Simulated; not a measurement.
# Lu3SnC (Pm-3m): comparison of functionals at one structure in Python

How far apart do the functionals lie for Lu3SnC (Pm-3m) at one structure? The task is a comparison of functionals at one structure, for Lu3SnC (Pm-3m).

All numbers are computed with an electronic-structure code, driven from Python. The levels of theory stand in the script.

### 1 Starting point

Symmetry: Pm-3m, No. 221, cubic system. Conventional cell: a = 4.728 Å, b = 4.728 Å, c = 4.728 Å, α = 90.00°, β = 90.00°, γ = 90.00°. Around Lu (site symmetry 4/mmm) lie 2 C at 2.36 Å. Sn (site symmetry m-3m) has 12 Lu at 3.34 Å in its first shell of neighbours. C (site symmetry m-3m) is surrounded by 6 Lu at 2.36 Å.

Input file lu3snc.extxyz:

```xyz
5
Lattice="4.72821961 0.0 0.0 0.0 4.72821961 0.0 0.0 0.0 4.72821961" Properties=species:S:1:pos:R:3 pbc="T T T"
Lu    2.36410981    0.00000000    2.36410981
Lu    2.36410981    2.36410981    0.00000000
Lu    0.00000000    2.36410981    2.36410981
Sn    0.00000000    0.00000000    0.00000000
C     2.36410981    2.36410981    2.36410981
```

### 2 Script

run_xc.py reads:

```python
import dft as az


def main() -> None:
    cell = az.Crystal.from_extxyz("lu3snc.extxyz")

    setup = (
        cell.calculation()
        .kpoints(6, center="gamma")
        .accuracy("low")
        .scf(tolerance=1e-07, extra_bands=12)
        .occupations("cold", width=0.3)
        .stress()
    )

    rows = []
    for value in ["pbesol", "r2scan", "lda"]:
        summary = setup.functional(value).run().report
        rows.append((value, summary["free_energy_ev"] / len(summary["lattice"]["sites"]), summary["n_iterations"], sum(summary["stress_gpa"][i][i] for i in range(3)) / 3, summary["n_kpoints"]))

    print("  functional   F/atom (eV)    iterations       P (GPa)      k-points")
    for row in rows:
        print(f"{str(row[0]):>12s}  {row[1]:12.5f}  {row[2]:12d}  {row[3]:12.3f}  {row[4]:12d}")


if __name__ == "__main__":
    main()
```

### 3 What the engine is handed

The package turns the script's settings into the engine's input (first run):

```yaml
crystal:
  lattice:
    - [4.72821961, 0.0, 0.0]
    - [0.0, 4.72821961, 0.0]
    - [0.0, 0.0, 4.72821961]
  atoms:
    - { symbol: Lu, position: [0.5000000010574804, 0.0, 0.5000000010574804] }
    - { symbol: Lu, position: [0.5000000010574804, 0.5000000010574804, 0.0] }
    - { symbol: Lu, position: [0.0, 0.5000000010574804, 0.5000000010574804] }
    - { symbol: Sn, position: [0.0, 0.0, 0.0] }
    - { symbol: C, position: [0.5000000010574804, 0.5000000010574804, 0.5000000010574804] }
accuracy: low
kpoints:
  mp_grid:
    grid: [6, 6, 6]
    shift: [0.0, 0.0, 0.0]
hamiltonian:
  xc: pbesol
scf:
  n_extra_bands: 12
  convergence:
    dr2_threshold: 1.0e-07
  occupations:
    method: cold
    width: 0.3
output:
  stress: true
```

### 4 Running it

The run is started by

```console
$ python run_xc.py
```

The program printed:

```text
DeckWarning: basis.ecutwfc = 420 eV, auto-derived from the records' recommended cutoffs: set by Lu (normal level)
DeckWarning: output.stress: scf.convergence.dr2_threshold = 1e-7 eV (the SCF's general default) is looser than the 5e-10 eV advised for a printed stress (1e-10 eV for each atom of the cell: 5). What an SCF threshold leaves in a stress goes as its square root, and in the free energy as the threshold itself, and one threshold admits the most on a small cell: of the crystals measured, under no hybrid functional and no lock of the moments, on runs that ended without the residual-converged pass, on stresses that held no estimate of that error, the worst erred by over 100 MPa in a component at 1e-7 eV an atom and by under 5 at 1e-10. Set scf.convergence.dr2_threshold to 5e-10 eV or tighter. The [...]
DeckWarning: basis.ecutwfc = 500 eV, auto-derived from the records' recommended cutoffs: set by Lu (their level for a meta-GGA)
  functional   F/atom (eV)    iterations       P (GPa)      k-points
      pbesol  -10006.88508             9        -2.495            20
      r2scan  -10105.06422             9        -0.056            20
         lda   -9921.00199             9        -5.593            20
```

(Warnings from the package without file and line, shortened.)

Run time: 41 s. Hardware: 1 thread of Arm Neoverse V1, shared host; peak memory 0.6 GiB.

### 5 What changed from run to run

The engine's inputs for the other runs:

Run 2, against run 1:

```diff
@@ -18 +18 @@
-  xc: pbesol
+  xc: r2scan
```

Run 3, against run 1:

```diff
@@ -18 +18 @@
-  xc: pbesol
+  xc: lda
```

### 6 The runs side by side

From the records of these 3 runs:

```
run  functional  energy (eV/atom)  pressure (GPa)  SCF cycles  CPU time (s)
  1      pbesol       -10006.8851           -2.50           9           9.3
  2      r2scan       -10105.0642           -0.06           9            21
  3         lda        -9921.0020           -5.59           9           9.1
```

Energies are free energies F = E - TS of the smeared occupations. Totals under unlike functionals or potentials can't be compared directly.

### 7 Summary of results

| quantity | value |
| --- | --- |
| runs compared | 3 |
| pressure at this cell | -5.6 (lda) to -0.1 GPa (r2scan) |

In words: From lowest to highest: LDA (-5.6 GPa), PBEsol (-2.5 GPa) and r2SCAN (-0.1 GPa). At a fixed cell a lower pressure usually means a smaller equilibrium volume, so LDA prefers the smallest cell and r2SCAN the largest. For a metal this k-point mesh is coarse: on a finer one energies can move by several to tens of meV an atom and pressures by half a GPa or more, differences at one mesh by less. Pressure is positive in compression. The structure comes from a database of computed cells and needn't be a stable or known phase. Total energies of different functionals can't be compared; pressures, moments and gaps at this one structure can.
